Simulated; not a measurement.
# MgAu5 (P-62m): charge-density difference against the sublattices in Python

The task is a charge-density difference against the sublattices, for MgAu5 (P-62m).

Computed with the Python package of the program. Level of theory: DFT PBEsol, plane waves, PAW.

## 1. The structure

The structure is hexagonal, space group P-62m (No. 189). Conventional cell: a = 5.026 Å, b = 5.026 Å, c = 4.783 Å, α = 90.00°, β = 90.00°, γ = 120.00°. Around Mg (site symmetry -62m) lie 12 Au at 2.90 to 2.91 Å. Au (site symmetry -6) has 3 Mg at 2.90 Å and 9 Au at 2.90 to 2.93 Å as nearest neighbours. Au (site symmetry m2m) has 10 Au at 2.87 to 2.93 Å and 2 Mg at 2.91 Å as nearest neighbours.

No structure file is read: the coordinates are typed or built in the script.

## 2. The script

File drho.py:

```python
'''Density difference of MgAu5 against its sublattices.'''

import dft as az
import numpy as np

VECTORS = np.array([
    [5.02602261, 0.0, 0.0],
    [-2.5130113, 4.35266326, 0.0],
    [0.0, 0.0, 4.78337415],
])
SITES = [
    ('Mg', [0.0, 0.0, 0.5]),
    ('Au', [1 / 3, 2 / 3, 0.5]),
    ('Au', [0.0, 0.67079445, 0.0]),
    ('Au', [0.67079445, 0.0, 0.0]),
    ('Au', [0.32920555, 0.32920555, 0.0]),
    ('Au', [2 / 3, 1 / 3, 0.5]),
]


def on_lattice(cell):
    crystal = az.Crystal(lattice=az.Lattice.of(cell))
    for symbol, position in SITES:
        crystal = crystal.atom(symbol, position)
    return crystal

# one cutoff and one grid for all runs, so that the fields can be subtracted
def solve(crystal):
    return (
        crystal.calculation()
        .functional('pbesol')
        .occupations('cold', width=0.15)
        .basis(460, grid_basis='typed')
        .kpoints(5, 5, 5)
        .density()
        .run(threads=1)
    )


whole = solve(on_lattice(VECTORS))
difference = whole.density().channels[0].density_e_per_ang3.copy()
binding = whole.report['free_energy_ev']
for element in ['Mg', 'Au']:
    part = az.Crystal(lattice=az.Lattice.of(VECTORS))
    for symbol, position in SITES:
        if symbol == element:
            part = part.atom(symbol, position)
    alone = solve(part)
    difference -= alone.density().channels[0].density_e_per_ang3
    binding -= alone.report['free_energy_ev']
    print(f'{element} sublattice: {alone.report["n_electrons"]:g} electrons, {alone.report["n_iterations"]} iterations')

voxel = abs(np.linalg.det(VECTORS)) / difference.size
print(f'energy of the crystal less its unpolarised sublattices: {binding / len(SITES):.4f} eV/atom')
print(f'net charge of the difference {difference.sum() * voxel:.5f} e, charge rearranged {0.5 * np.abs(difference).sum() * voxel:.3f} e')
print(f'extremes {difference.min():.4f} and {difference.max():.4f} e/A^3')
for (symbol, position) in SITES:
    index = tuple(int(round(p * n)) % n for p, n in zip(position, difference.shape))
    print(f'  change of the pseudo-density at the grid point nearest {symbol}: {difference[index]:+.4f} e/A^3')
profile = difference.mean(axis=(0, 1))
print('planar mean along the third vector:', np.round(profile[:: max(len(profile) // 12, 1)], 4))
```

## 3. What the engine is handed

The engine receives this input (first run):

```yaml
crystal:
  lattice:
    - [5.02602261, 0.0, 0.0]
    - [-2.5130113, 4.35266326, 0.0]
    - [0.0, 0.0, 4.78337415]
  atoms:
    - { symbol: Mg, position: [0.0, 0.0, 0.5] }
    - { symbol: Au, position: [0.3333333333333333, 0.6666666666666666, 0.5] }
    - { symbol: Au, position: [0.0, 0.67079445, 0.0] }
    - { symbol: Au, position: [0.67079445, 0.0, 0.0] }
    - { symbol: Au, position: [0.32920555, 0.32920555, 0.0] }
    - { symbol: Au, position: [0.6666666666666666, 0.3333333333333333, 0.5] }
basis:
  ecutwfc: 460.0
  fft_grid_basis: typed
kpoints:
  mp_grid:
    grid: [5, 5, 5]
hamiltonian:
  xc: pbesol
scf:
  occupations:
    method: cold
    width: 0.15
output:
  write_density: true
```

## 4. Launch

Run with:

```console
python drho.py
```

Standard output:

```text
Mg sublattice: 10 electrons, 5 iterations
Au sublattice: 95 electrons, 6 iterations
energy of the crystal less its unpolarised sublattices: -0.6895 eV/atom
net charge of the difference -0.00000 e, charge rearranged 0.419 e
extremes -0.0635 and 0.0344 e/A^3
  change of the pseudo-density at the grid point nearest Mg: -0.0229 e/A^3
  change of the pseudo-density at the grid point nearest Au: +0.0219 e/A^3
  change of the pseudo-density at the grid point nearest Au: -0.0028 e/A^3
  change of the pseudo-density at the grid point nearest Au: -0.0028 e/A^3
  change of the pseudo-density at the grid point nearest Au: -0.0028 e/A^3
  change of the pseudo-density at the grid point nearest Au: +0.0219 e/A^3
planar mean along the third vector: [ 0.0007 -0.0036  0.002   0.0042  0.0008 -0.0011 -0.0054 -0.0011  0.0008
  0.0042  0.002  -0.0036]
```

It took 15 s on 1 thread of Arm Neoverse V1, shared host; peak memory 0.42 GiB.

## 5. What changed from run to run

The engine's inputs for the other runs:

Run 2, against run 1:

```diff
@@ -8,5 +7,0 @@
-    - { symbol: Au, position: [0.3333333333333333, 0.6666666666666666, 0.5] }
-    - { symbol: Au, position: [0.0, 0.67079445, 0.0] }
-    - { symbol: Au, position: [0.67079445, 0.0, 0.0] }
-    - { symbol: Au, position: [0.32920555, 0.32920555, 0.0] }
-    - { symbol: Au, position: [0.6666666666666666, 0.3333333333333333, 0.5] }
```

Run 3, against run 1:

```diff
@@ -7 +6,0 @@
-    - { symbol: Mg, position: [0.0, 0.0, 0.5] }
```

## 6. What the script built

Run 3 starts from these 5 atoms:

```xyz
5
Lattice="5.026 0.000 0.000 -2.513 4.353 0.000 0.000 0.000 4.783" Properties=species:S:1:pos:R:3 pbc="T T T"
Au    0.000    2.902    2.392
Au   -1.686    2.920    0.000
Au    3.371    0.000    0.000
Au    0.827    1.433    0.000
Au    2.513    1.451    2.392
```

## 7. The engine's runs

From the records of these 3 runs:

```
run           system  space group  energy (eV/atom)  volume (Å³/atom)  SCF cycles  CPU time (s)
  1  MgAu5 (6 atoms)        P-62m       -11158.1822             17.44           7           7.7
  2      Mg (1 atom)       P6/mmm        -1910.5151            104.64           5          0.66
  3     Au (5 atoms)        P-62m       -13006.8882             20.93           6           6.1
```

Energies are free energies F = E - TS of the smeared occupations. Totals carry meaning only in balanced differences at one level of theory.

## 8. Results

| quantity | value |
| --- | --- |
| crystal less its sublattices | -0.6895 eV/atom |
| runs compared | 3 |

All 3 runs converged (5 to 7 cycles). Spin-orbit coupling, which matters for elements this heavy, is left out. Grid values close to the nuclei reflect the PAW or pseudopotential construction, not the all-electron fields. The structure comes from a database of computed cells and needn't be a stable or known phase. Charge moved counts every rearrangement, bonding and polarisation too, and is no transfer between atoms; the bare sublattices are artificial references.
